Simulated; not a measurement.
# TiHO (doublet): PBE, r2SCAN, PBE0, B3LYP, wB97M-V, B2PLYP, RPA-PBE over vertical spin and charge gaps, def2-TZVPP

Aim: run TiHO (doublet) with these functionals over vertical spin and charge gaps, and hold them against the top wave-function level at the same points.

The runs use an electronic-structure code, Gaussian basis; def2-TZVPP, all electrons in the functionals, frozen cores in the correlation of double hybrids and RPA.

The runs, in order: PBE, r2SCAN, PBE0, B3LYP, wB97M-V, B2PLYP, RPA-PBE, at charge 0, doublet; charge 0, quartet; charge 1, singlet; charge 1, triplet.

9 further runs of the same task are left out: 4 for a known fault of the program, 5 set aside as unsound or not needed.

### Step 1. The system

The geometry is a PBE0/def2-TZVP stationary point (not a proven minimum).

3 atoms, charge 0, spin multiplicity 2.

Atoms are counted from 1 here; the program's logs count them from 0.

Bond lengths: Ti1–O2 1.607 Å, Ti1–H3 1.793 Å. Angles: O2–Ti1–H3 119.4°.

No dispersion term is added; wB97M-V holds VV10 nonlocal correlation. B3LYP takes the VWN-RPA correlation.

The geometry shown and the zero of energy belong to the point charge 0, doublet. The yardstick, UCCSD(T), and other wave-function levels (R restricted, U unrestricted, valence and pair active spaces) come from earlier runs.

### Step 2. PBE, charge 0, doublet

in.yaml

```yaml
crystal:
  periodic: [false, false, false]
  atoms:
    - {symbol: Ti, position_ang: [0.000000, -0.075060, 0.375924]}
    - {symbol: O, position_ang: [0.000000, 0.139135, -1.216428]}
    - {symbol: H, position_ang: [0.000000, 1.356032, 1.456176]}
basis:
  gaussian: {orbitals: def2-TZVPP}
magnetization: {spin_polarized: true, initial_magnetization: 1}
hamiltonian: {xc: {name: PBE}}
output: {orbitals: {seedname: orbitals}}
```

On the command line:

```console
> dft run in.yaml --threads 2 --pin off --events-out ev --progress --plain --max-ram 16896MiB --backend cuda --devices 0, --max-vram 18GiB
```

Log (excerpt; [...] marks lines left out):

```text
Functional definition: PBE
  name "PBE"
  cite "Perdew, Burke & Ernzerhof, Phys. Rev. Lett. 77, 3865 (1996) doi:10.1103/PhysRevLett.77.3865"
  parent pbe
[...]
642 factors; their error is unknown
[...]
mean field -25170.85869008 eV, -925.0119954397 hartree, gradient 6.4e-6 eV, S^2 0.757663; 8 other end points of the search recorded, 0 dependent functions left out
reference -25170.85873822 eV, -925.0119972087 hartree; 16, 15 occupied and 93, 94 virtual orbitals, 642 factors
Total energy: -25170.85873822 eV, -925.0119972087 hartree
```

It took 4.2 s on 1 × H100 (card shared with other runs) with 2 threads of AMD EPYC 7R13, shared host; peak host memory 0.81 GiB.

From the report: ⟨S²⟩ of the determinant 0.758 (pure doublet: 0.75).

### Step 3. PBE, charge 0, quartet

Changes to in.yaml since step 2:

```diff
@@ -8,3 +8,3 @@
   gaussian: {orbitals: def2-TZVPP}
-magnetization: {spin_polarized: true, initial_magnetization: 1}
+magnetization: {spin_polarized: true, initial_magnetization: 3}
 hamiltonian: {xc: {name: PBE}}
```

The command is unchanged.

Log (excerpt; [...] marks lines left out):

```text
Functional definition: PBE
  name "PBE"
  cite "Perdew, Burke & Ernzerhof, Phys. Rev. Lett. 77, 3865 (1996) doi:10.1103/PhysRevLett.77.3865"
  parent pbe
[...]
642 factors; their error is unknown
[...]
mean field -25167.78388286 eV, -924.8989983585 hartree, gradient 2.1e-6 eV, S^2 3.756633; 7 other end points of the search recorded, 0 dependent functions left out
reference -25167.78393877 eV, -924.8990004133 hartree; 17, 14 occupied and 92, 95 virtual orbitals, 642 factors
Total energy: -25167.78393877 eV, -924.8990004133 hartree
```

It took 6 s on 1 × H100 (card shared with other runs) with 2 threads of AMD EPYC 7R13, shared host; peak host memory 0.81 GiB.

From the report: ⟨S²⟩ of the determinant 3.757 (pure quartet: 3.75).

From charge 0, doublet: +296.7 kJ/mol.

### Step 4. PBE, charge 1, singlet

Changes to in.yaml since step 3:

```diff
@@ -8,3 +8,4 @@
   gaussian: {orbitals: def2-TZVPP}
-magnetization: {spin_polarized: true, initial_magnetization: 3}
+total_charge: 1
+magnetization: {spin_polarized: true, initial_magnetization: 0}
 hamiltonian: {xc: {name: PBE}}
```

On the command line:

```console
> dft run in.yaml --threads 1 --pin off --events-out ev --progress --plain --max-ram 2816MiB --backend cpu
```

Log (excerpt; [...] marks lines left out):

```text
Functional definition: PBE
  name "PBE"
  cite "Perdew, Burke & Ernzerhof, Phys. Rev. Lett. 77, 3865 (1996) doi:10.1103/PhysRevLett.77.3865"
  parent pbe
[...]
642 factors; their error is unknown
[...]
mean field -25163.06871578 eV, -924.7257191643 hartree, gradient 9.4e-6 eV, S^2 0.000000; 6 other end points of the search recorded, 0 dependent functions left out
reference -25163.06875221 eV, -924.7257205031 hartree; 15, 15 occupied and 94, 94 virtual orbitals, 642 factors
Total energy: -25163.06875221 eV, -924.7257205031 hartree
```

Wall time 6.5 s (1 thread of AMD EPYC 7R13, shared host).

From the report: ⟨S²⟩ of the determinant 0.000 (pure singlet: 0.00).

From charge 0, doublet: +751.6 kJ/mol.

### Step 5. PBE, charge 1, triplet

Changes to in.yaml since step 4:

```diff
@@ -9,3 +9,3 @@
 total_charge: 1
-magnetization: {spin_polarized: true, initial_magnetization: 0}
+magnetization: {spin_polarized: true, initial_magnetization: 2}
 hamiltonian: {xc: {name: PBE}}
```

On the command line:

```console
> dft run in.yaml --threads 2 --pin off --events-out ev --progress --plain --max-ram 16896MiB --backend cuda --devices 0, --max-vram 18GiB
```

Log (excerpt; [...] marks lines left out):

```text
Functional definition: PBE
  name "PBE"
  cite "Perdew, Burke & Ernzerhof, Phys. Rev. Lett. 77, 3865 (1996) doi:10.1103/PhysRevLett.77.3865"
  parent pbe
[...]
642 factors; their error is unknown
[...]
mean field -25161.29897772 eV, -924.6606824901 hartree, gradient 6.2e-6 eV, S^2 2.007792; 11 other end points of the search recorded, 0 dependent functions left out
reference -25161.29902295 eV, -924.6606841522 hartree; 16, 14 occupied and 93, 95 virtual orbitals, 642 factors
Total energy: -25161.29902295 eV, -924.6606841522 hartree
```

Run time: 7 s. Hardware: 1 × H100 (card shared with other runs) with 2 threads of AMD EPYC 7R13, shared host; peak host memory 0.81 GiB.

From the report: ⟨S²⟩ of the determinant 2.008 (pure triplet: 2.00).

From charge 0, doublet: +922.4 kJ/mol.

### Step 6. r2SCAN, charge 0, doublet

Changes to in.yaml since step 5:

```diff
@@ -8,5 +8,3 @@
   gaussian: {orbitals: def2-TZVPP}
-total_charge: 1
-magnetization: {spin_polarized: true, initial_magnetization: 2}
-hamiltonian: {xc: {name: PBE}}
-output: {orbitals: {seedname: orbitals}}
+magnetization: {spin_polarized: true, initial_magnetization: 1}
+hamiltonian: {xc: {name: r2SCAN}}
```

Same command.

Log (excerpt; [...] marks lines left out):

```text
Functional definition: r2SCAN
  name "r2SCAN"
  cite "Furness, Kaplan, Ning, Perdew & Sun, J. Phys. Chem. Lett. 11, 8208 (2020) doi:10.1021/acs.jpclett.0c02405"
  cite "Furness, Kaplan, Ning, Perdew & Sun, J. Phys. Chem. Lett. 11, 9248 (2020) doi:10.1021/acs.jpclett.0c03077"
  parent r2scan
[...]
642 factors; their error is unknown
[...]
mean field -25177.00067712 eV, -925.2377093003 hartree, gradient 2.6e-7 eV, S^2 0.766135; 7 other end points of the search recorded, 0 dependent functions left out
reference -25177.00069972 eV, -925.2377101308 hartree; 16, 15 occupied and 93, 94 virtual orbitals, 642 factors
Total energy: -25177.00069972 eV, -925.2377101308 hartree
```

Run time: 5.5 s. Hardware: 1 × H100 (card shared with other runs) with 2 threads of AMD EPYC 7R13, shared host; peak host memory 0.84 GiB.

From the report: ⟨S²⟩ of the determinant 0.766 (pure doublet: 0.75).

### Step 7. r2SCAN, charge 0, quartet

Changes to in.yaml since step 6:

```diff
@@ -8,3 +8,3 @@
   gaussian: {orbitals: def2-TZVPP}
-magnetization: {spin_polarized: true, initial_magnetization: 1}
+magnetization: {spin_polarized: true, initial_magnetization: 3}
 hamiltonian: {xc: {name: r2SCAN}}
```

The command is unchanged.

Log (excerpt; [...] marks lines left out):

```text
Functional definition: r2SCAN
  name "r2SCAN"
  cite "Furness, Kaplan, Ning, Perdew & Sun, J. Phys. Chem. Lett. 11, 8208 (2020) doi:10.1021/acs.jpclett.0c02405"
  cite "Furness, Kaplan, Ning, Perdew & Sun, J. Phys. Chem. Lett. 11, 9248 (2020) doi:10.1021/acs.jpclett.0c03077"
  parent r2scan
[...]
642 factors; their error is unknown
[...]
mean field -25173.93877989 eV, -925.1251866524 hartree, gradient 5.3e-6 eV, S^2 3.761600; 10 other end points of the search recorded, 0 dependent functions left out
reference -25173.93880650 eV, -925.1251876303 hartree; 17, 14 occupied and 92, 95 virtual orbitals, 642 factors
Total energy: -25173.93880650 eV, -925.1251876303 hartree
```

Run time: 6.5 s. Hardware: 1 × H100 (card shared with other runs) with 2 threads of AMD EPYC 7R13, shared host; peak host memory 0.84 GiB.

From the report: ⟨S²⟩ of the determinant 3.762 (pure quartet: 3.75).

From charge 0, doublet: +295.4 kJ/mol.

### Step 8. r2SCAN, charge 1, singlet

Changes to in.yaml since step 7:

```diff
@@ -8,3 +8,4 @@
   gaussian: {orbitals: def2-TZVPP}
-magnetization: {spin_polarized: true, initial_magnetization: 3}
+total_charge: 1
+magnetization: {spin_polarized: true, initial_magnetization: 0}
 hamiltonian: {xc: {name: r2SCAN}}
```

On the command line:

```console
> dft run in.yaml --threads 1 --pin off --events-out ev --progress --plain --max-ram 2816MiB --backend cpu
```

Log (excerpt; [...] marks lines left out):

```text
Functional definition: r2SCAN
  name "r2SCAN"
  cite "Furness, Kaplan, Ning, Perdew & Sun, J. Phys. Chem. Lett. 11, 8208 (2020) doi:10.1021/acs.jpclett.0c02405"
  cite "Furness, Kaplan, Ning, Perdew & Sun, J. Phys. Chem. Lett. 11, 9248 (2020) doi:10.1021/acs.jpclett.0c03077"
  parent r2scan
[...]
642 factors; their error is unknown
[...]
mean field -25169.04921926 eV, -924.9454986135 hartree, gradient 2.2e-5 eV, S^2 0.000000; 2 other end points of the search recorded, 0 dependent functions left out
reference -25169.04923097 eV, -924.9454990439 hartree; 15, 15 occupied and 94, 94 virtual orbitals, 642 factors
Total energy: -25169.04923097 eV, -924.9454990439 hartree
```

It took 6.5 s on 1 thread of AMD EPYC 7R13, shared host.

From the report: ⟨S²⟩ of the determinant 0.000 (pure singlet: 0.00).

From charge 0, doublet: +767.2 kJ/mol.

### Step 9. r2SCAN, charge 1, triplet

Changes to in.yaml since step 8:

```diff
@@ -9,3 +9,4 @@
 total_charge: 1
-magnetization: {spin_polarized: true, initial_magnetization: 0}
+magnetization: {spin_polarized: true, initial_magnetization: 2}
 hamiltonian: {xc: {name: r2SCAN}}
+output: {forces: true}
```

On the command line:

```console
> dft run in.yaml --threads 2 --pin off --events-out ev --progress --plain --max-ram 16896MiB --backend cuda --devices 0, --max-vram 18GiB
```

Log:

```text
Functional definition: r2SCAN
  name "r2SCAN"
  cite "Furness, Kaplan, Ning, Perdew & Sun, J. Phys. Chem. Lett. 11, 8208 (2020) doi:10.1021/acs.jpclett.0c02405"
  cite "Furness, Kaplan, Ning, Perdew & Sun, J. Phys. Chem. Lett. 11, 9248 (2020) doi:10.1021/acs.jpclett.0c03077"
  parent r2scan
  parameter k0 = 0.174
  parameter k1 = 0.065
  parameter a1 = 4.9479
  exchange = r2scan_x(k0 = k0, k1 = k1, a1 = a1)
  correlation = r2scan_c
642 factors; their error is unknown
mean field evaluation 1: about -25133.6362 eV, gradient 9.4e1 eV
mean field evaluation 2: about -24791.0992 eV, gradient 2.2e2 eV
mean field evaluation 4: about -25153.5376 eV, gradient 5.5e1 eV
mean field evaluation 8: about -25167.5021 eV, gradient 7.7e-1 eV
mean field evaluation 16: about -25167.5014 eV, gradient 3.1e-3 eV
mean field evaluation 32: about -25162.1254 eV, gradient 2.6e1 eV
mean field evaluation 64: about -25165.6498 eV, gradient 9.5e-1 eV
mean field -25167.50137393 eV, -924.8886163467 hartree, gradient 1.0e-5 eV, S^2 2.013989; 6 other end points of the search recorded, 0 dependent functions left out
the calculation of the forces begins
reference -25167.50138901 eV, -924.8886169009 hartree; 16, 14 occupied and 93, 95 virtual orbitals, 642 factors
Total energy: -25167.50138901 eV, -924.8886169009 hartree
Atom 0 at     0.000000    -0.075060     0.375924 Å, force     0.000000    -1.064931    -2.322850 eV/Å
Atom 1 at     0.000000     0.139135    -1.216428 Å, force    -0.000000    -0.209006     1.327333 eV/Å
Atom 2 at     0.000000     1.356032     1.456176 Å, force     0.000000     1.273937     0.995517 eV/Å
Dipole moment:     0.000000    -0.163016     1.274187 e Å
```

Wall time 9 s (1 × H100 (card shared with other runs) with 2 threads of AMD EPYC 7R13, shared host); peak host memory 0.85 GiB.

From the report: ⟨S²⟩ of the determinant 2.014 (pure triplet: 2.00).

From charge 0, doublet: +916.5 kJ/mol.

### Step 10. PBE0, charge 0, doublet

Changes to in.yaml since step 9:

```diff
@@ -8,5 +8,4 @@
   gaussian: {orbitals: def2-TZVPP}
-total_charge: 1
-magnetization: {spin_polarized: true, initial_magnetization: 2}
-hamiltonian: {xc: {name: r2SCAN}}
-output: {forces: true}
+magnetization: {spin_polarized: true, initial_magnetization: 1}
+hamiltonian: {xc: {name: PBE0}}
+output: {orbitals: {seedname: orbitals}}
```

Launched as before.

Log (excerpt; [...] marks lines left out):

```text
Functional definition: PBE0
  name "PBE0"
  cite "Adamo & Barone, J. Chem. Phys. 110, 6158 (1999) doi:10.1063/1.478522"
  cite "Perdew, Burke & Ernzerhof, Phys. Rev. Lett. 77, 3865 (1996) doi:10.1103/PhysRevLett.77.3865"
  parent pbe
[...]
722 factors; their error is unknown
[...]
mean field -25170.91880086 eV, -925.0142044701 hartree, gradient 2.1e-6 eV, S^2 0.759465; 4 other end points of the search recorded, 0 dependent functions left out
reference -25170.91883497 eV, -925.0142057235 hartree; 16, 15 occupied and 93, 94 virtual orbitals, 722 factors
Total energy: -25170.91883497 eV, -925.0142057235 hartree
```

Wall time 2.4 s (1 × H100 (card shared with other runs) with 2 threads of AMD EPYC 7R13, shared host); peak host memory 0.83 GiB.

From the report: ⟨S²⟩ of the determinant 0.759 (pure doublet: 0.75).

### Step 11. PBE0, charge 0, quartet

Changes to in.yaml since step 10:

```diff
@@ -8,3 +8,3 @@
   gaussian: {orbitals: def2-TZVPP}
-magnetization: {spin_polarized: true, initial_magnetization: 1}
+magnetization: {spin_polarized: true, initial_magnetization: 3}
 hamiltonian: {xc: {name: PBE0}}
```

The command is unchanged.

Log (excerpt; [...] marks lines left out):

```text
Functional definition: PBE0
  name "PBE0"
  cite "Adamo & Barone, J. Chem. Phys. 110, 6158 (1999) doi:10.1063/1.478522"
  cite "Perdew, Burke & Ernzerhof, Phys. Rev. Lett. 77, 3865 (1996) doi:10.1103/PhysRevLett.77.3865"
  parent pbe
[...]
722 factors; their error is unknown
[...]
mean field -25167.74229553 eV, -924.8974700524 hartree, gradient 1.1e-5 eV, S^2 3.761998; 5 other end points of the search recorded, 0 dependent functions left out
reference -25167.74233862 eV, -924.8974716357 hartree; 17, 14 occupied and 92, 95 virtual orbitals, 722 factors
Total energy: -25167.74233862 eV, -924.8974716357 hartree
```

Run time: 2.1 s. Hardware: 1 × H100 (card shared with other runs) with 2 threads of AMD EPYC 7R13, shared host; peak host memory 0.83 GiB.

From the report: ⟨S²⟩ of the determinant 3.762 (pure quartet: 3.75).

From charge 0, doublet: +306.5 kJ/mol.

### Step 12. PBE0, charge 1, singlet

Changes to in.yaml since step 11:

```diff
@@ -8,3 +8,4 @@
   gaussian: {orbitals: def2-TZVPP}
-magnetization: {spin_polarized: true, initial_magnetization: 3}
+total_charge: 1
+magnetization: {spin_polarized: true, initial_magnetization: 0}
 hamiltonian: {xc: {name: PBE0}}
```

On the command line:

```console
> dft run in.yaml --threads 1 --pin off --events-out ev --progress --plain --max-ram 2816MiB --backend cpu
```

Log (excerpt; [...] marks lines left out):

```text
Functional definition: PBE0
  name "PBE0"
  cite "Adamo & Barone, J. Chem. Phys. 110, 6158 (1999) doi:10.1063/1.478522"
  cite "Perdew, Burke & Ernzerhof, Phys. Rev. Lett. 77, 3865 (1996) doi:10.1103/PhysRevLett.77.3865"
  parent pbe
[...]
722 factors; their error is unknown
[...]
mean field -25162.78945224 eV, -924.7154564187 hartree, gradient 8.3e-6 eV, S^2 0.000000; 2 other end points of the search recorded, 0 dependent functions left out
reference -25162.78947832 eV, -924.7154573769 hartree; 15, 15 occupied and 94, 94 virtual orbitals, 722 factors
Total energy: -25162.78947832 eV, -924.7154573769 hartree
```

It took 7 s on 1 thread of AMD EPYC 7R13, shared host; peak memory 0.33 GiB.

From the report: ⟨S²⟩ of the determinant 0.000 (pure singlet: 0.00).

From charge 0, doublet: +784.4 kJ/mol.

(Continued in part 2 of 3.)
